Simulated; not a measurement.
**AlH₆NSSi₂: reading failed and doubtful runs**

Aim: try 3 inputs for AlH₆NSSi₂ as typed, read how each ends, and find what has to change.

Program: an electronic-structure code, Gaussian basis. Level of theory: the settings change from run to run. These are calculated values, not measurements.

### Step 1. The molecule

The structure was relaxed beforehand with PBE0-D4 in a triple-zeta def2 set.

SMILES `[SiH3][SiH]1[NH][AlH][S]1`, 11 atoms, charge 0, spin multiplicity 1.

Atoms are counted from 1 here; the program's logs count them from 0.

Bond lengths: Si1–Si2 2.341 Å, Si1–H6 1.488 Å, Si1–H7 1.488 Å, Si1–H8 1.491 Å, Si2–N3 1.736 Å, Si2–S5 2.161 Å, Si2–H9 1.491 Å, N3–Al4 1.781 Å, N3–H10 1.006 Å, Al4–S5 2.188 Å, Al4–H11 1.571 Å. Angles: Si2–Si1–H6 110.7°, Si2–Si1–H7 109.3°, Si2–Si1–H8 110.8°, H6–Si1–H7 109.1°, H6–Si1–H8 108.2°, H7–Si1–H8 108.5°, Si1–Si2–N3 114.6°, Si1–Si2–S5 110.6°, Si1–Si2–H9 110.6°, N3–Si2–S5 95.6°, N3–Si2–H9 113.9°, S5–Si2–H9 110.7°, Si2–N3–Al4 96.7°, Si2–N3–H10 125.7°, Al4–N3–H10 137.6°, N3–Al4–S5 93.3°, N3–Al4–H11 133.2°, S5–Al4–H11 133.5° and more.

### Step 2. Input 1

File in.yaml:

```yaml
crystal:
  periodic: [false, false, false]
  atoms:
    - {symbol: Si, position_ang: [-1.655934, -0.051863, 1.065886]}
    - {symbol: Si, position_ang: [0.374055, 0.577369, 0.335890]}
    - {symbol: N, position_ang: [1.325229, -0.670174, -0.225606]}
    - {symbol: Al, position_ang: [1.393016, -0.153073, -1.854183]}
    - {symbol: S, position_ang: [0.223305, 1.553303, -1.488640]}
    - {symbol: H, position_ang: [-2.464731, 1.089198, 1.357478]}
    - {symbol: H, position_ang: [-2.298139, -0.836576, 0.059664]}
    - {symbol: H, position_ang: [-1.547415, -0.840196, 2.255733]}
    - {symbol: H, position_ang: [1.020874, 1.410477, 1.303996]}
    - {symbol: H, position_ang: [1.652382, -1.410028, 0.301224]}
    - {symbol: H, position_ang: [2.040238, -0.723157, -3.091664]}
basis:
  gaussian: {orbitals: cc-pVDZ, final_grid: {core_spheres: 1, valence_spheres: 1, degree: 5}}
total_charge: 1
magnetization: {spin_polarized: true, initial_magnetization: 1}
hamiltonian: {xc: {name: PBE}}
output: {forces: true}
```

Launch:

```bash
$ dft run in.yaml --threads 4 --pin off --events-out ev --progress --plain --max-ram 10444MiB
```

What it wrote:

```text
Functional definition: PBE
  name "PBE"
  cite "Perdew, Burke & Ernzerhof, Phys. Rev. Lett. 77, 3865 (1996) doi:10.1103/PhysRevLett.77.3865"
  parent pbe
  parameter kappa = 0.804
  parameter beta = 0.06672455060314922
  exchange = pbe_x(kappa = kappa, mu = beta*pi^2/3)
  correlation = pbe_c(beta = beta)
1526 factors; their error is unknown
mean field evaluation 1: about -34732.0912 eV, gradient 6.3e1 eV
mean field evaluation 2: about -34635.2382 eV, gradient 1.2e2 eV
mean field evaluation 4: about -34744.7508 eV, gradient 2.6e1 eV
mean field evaluation 8: about -34749.6327 eV, gradient 1.8e0 eV
mean field evaluation 16: about -34718.8548 eV, gradient 3.0e1 eV
mean field evaluation 32: about -34724.7779 eV, gradient 2.0e-2 eV
mean field evaluation 64: about -34722.5375 eV, gradient 4.8e0 eV
mean field -34724.77792618 eV, -1276.1120514872 hartree, gradient 2.2e-5 eV, S^2 0.755869; 6 other end points of the search recorded, 0 dependent functions left out
the calculation of the forces begins
reference -34724.77805653 eV, -1276.1120562775 hartree; 35, 34 occupied and 81, 82 virtual orbitals, 1526 factors
Total energy: -34724.77805653 eV, -1276.1120562775 hartree
Atom 0 at    -1.655934    -0.051863     1.065886 Å, force     3.022897     2.610587     1.747041 eV/Å
Atom 1 at     0.374055     0.577369     0.335890 Å, force     4.726902    -6.797243    -8.068557 eV/Å
Atom 2 at     1.325229    -0.670174    -0.225606 Å, force    -6.178625     7.956451    -1.946700 eV/Å
Atom 3 at     1.393016    -0.153073    -1.854183 Å, force    -1.466843    -2.333069     4.485910 eV/Å
Atom 4 at     0.223305     1.553303    -1.488640 Å, force     0.828982    -4.886261     5.899917 eV/Å
Atom 5 at    -2.464731     1.089198     1.357478 Å, force     0.309865    -0.226013    -0.259197 eV/Å
Atom 6 at    -2.298139    -0.836576     0.059664 Å, force    -0.806232    -2.222030    -3.479632 eV/Å
Atom 7 at    -1.547415    -0.840196     2.255733 Å, force     0.063980     0.162429    -0.427874 eV/Å
Atom 8 at     1.020874     1.410477     1.303996 Å, force     1.008654     2.419924     3.478384 eV/Å
Atom 9 at     1.652382    -1.410028     0.301224 Å, force    -1.342071     3.517497    -1.616958 eV/Å
Atom 10 at     2.040238    -0.723157    -3.091664 Å, force    -0.167508    -0.202272     0.187667 eV/Å
Dipole moment:     0.544857    -0.623719     0.260469 e Å
```

Run time: 3 s. Hardware: 4 threads of INTEL XEON PLATINUM 8581C at 2.10GHz, shared host; peak memory 0.32 GiB.

Diagnosis: It ended without an error, which proves nothing about the input. The integration grid is far too coarse. It also asks for charge 1 and multiplicity 2, another species or state than the molecule above. Its coordinates are also moved off the relaxed structure (shortest distance 0.97 Å, against 1.01 Å), and have to be restored too. Its energy carries the error of the grid. To mend it, drop final_grid and take the default grid, and set charge and spin to those of the species named.

### Step 3. Input 2

File in.yaml:

```yaml
crystal:
  periodic: [false, false, false]
  atoms:
    - {symbol: Si, position_ang: [-1.724931, -0.054024, 1.110298]}
    - {symbol: Si, position_ang: [0.389641, 0.601426, 0.349885]}
    - {symbol: N, position_ang: [1.380447, -0.698098, -0.235007]}
    - {symbol: Al, position_ang: [1.451058, -0.159451, -1.931441]}
    - {symbol: S, position_ang: [0.232609, 1.618024, -1.550666]}
    - {symbol: H, position_ang: [-2.567428, 1.134581, 1.414039]}
    - {symbol: H, position_ang: [-2.393895, -0.871434, 0.062150]}
    - {symbol: H, position_ang: [-1.611891, -0.875204, 2.349721]}
    - {symbol: H, position_ang: [1.063410, 1.469247, 1.358329]}
    - {symbol: H, position_ang: [1.721231, -1.468779, 0.313775]}
    - {symbol: H, position_ang: [2.125248, -0.753289, -3.220483]}
basis:
  gaussian: {orbitals: def2-TZVPP}
hamiltonian: {xc: {name: B2PLYP}, dispersion: d2}
output: {forces: true}
```

The command is unchanged.

What it wrote:

```text
Error: YAML parse error: error: line 17 column 47: hamiltonian.dispersion: `d2` is not `none`, `rvv10`, `d3bj`, `d3bjatm`, `d4` or a map `{method: …, s8: …, a1: …, a2_bohr: …}` (numbers without units, a2 in bohr) or `{method: …, functional: …}`
  --> <input>:17:47
   |
15 | basis:
16 |   gaussian: {orbitals: def2-TZVPP}
17 | hamiltonian: {xc: {name: B2PLYP}, dispersion: d2}
   |                                               ^ hamiltonian.dispersion: `d2` is not `none`, `rvv10`, `d3bj`, `d3bjatm`, `d4` or a map `{method: …, s8: …, a1: …, a2_bohr: …}` (numbers without units, a2 in bohr) or `{method: …, functional: …}`
18 | output: {forces: true}
   |
```

Wall time 0.05 s (4 threads of INTEL XEON PLATINUM 8581C at 2.10GHz, shared host).

Diagnosis: Refused before any calculation. d2 isn't among the dispersion terms that the program offers. Cure: name d3bj, d3bjatm, d4 or rvv10, or leave the key out.

### Step 4. Input 3

File in.yaml:

```yaml
crystal:
  periodic: [false, false, false]
  atoms:
    - {symbol: Si, position_ang: [-1.724931, -0.054024, 1.110298]}
    - {symbol: Si, position_ang: [0.389641, 0.601426, 0.349885]}
    - {symbol: N, position_ang: [1.380447, -0.698098, -0.235007]}
    - {symbol: Al, position_ang: [1.451058, -0.159451, -1.931441]}
    - {symbol: S, position_ang: [0.232609, 1.618024, -1.550666]}
    - {symbol: H, position_ang: [-2.567428, 1.134581, 1.414039]}
    - {symbol: H, position_ang: [-2.393895, -0.871434, 0.062150]}
    - {symbol: H, position_ang: [-1.611891, -0.875204, 2.349721]}
    - {symbol: H, position_ang: [1.063410, 1.469247, 1.358329]}
    - {symbol: H, position_ang: [1.721231, -1.468779, 0.313775]}
    - {symbol: H, position_ang: [2.125248, -0.753289, -3.220483]}
basis:
  gaussian: {orbitals: "6-311G**"}
total_charge: 1
magnetization: {spin_polarized: true, initial_magnetization: 1}
hamiltonian: {xc: {name: PBE0}, dispersion: d4}
```

Launched as before.

What it wrote:

```text
Error: <dir> can't be read: No such file or directory (os error 2)
```

Wall time 0.05 s (4 threads of INTEL XEON PLATINUM 8581C at 2.10GHz, shared host).

**Diagnosis.** The program refused the input before any cycle. It says: «<dir> can't be read: No such file or directory (os error 2)» The program finds no basis under the name given. Fix: choose a basis that the program's library holds for every element. The input also asks for charge 1 and multiplicity 2, not those of the species named; set them back first.

### Step 5. How the tries ended

| input | level | ended | cause | time |
| --- | --- | --- | --- | --- |
| 1 | PBE/cc-pVDZ | converged | the integration grid is far too coarse | 3 s |
| 2 | B2PLYP/def2-TZVPP | refused | d2 isn't among the dispersion terms that the program offers | 0.05 s |
| 3 | PBE0/6-311G** | refused | the program finds no basis under the name given | 0.05 s |

**Reading.** 1 converged, 2 refused. A refusal costs next to no computing time. The dangerous case is the input that converges on a wrong geometry, charge, spin, basis or grid: often only a look at the input shows it.

Hardware for the timed run behind this: 4 threads of Intel Xeon Platinum 8581C. The machine was shared, and the program was a development build.
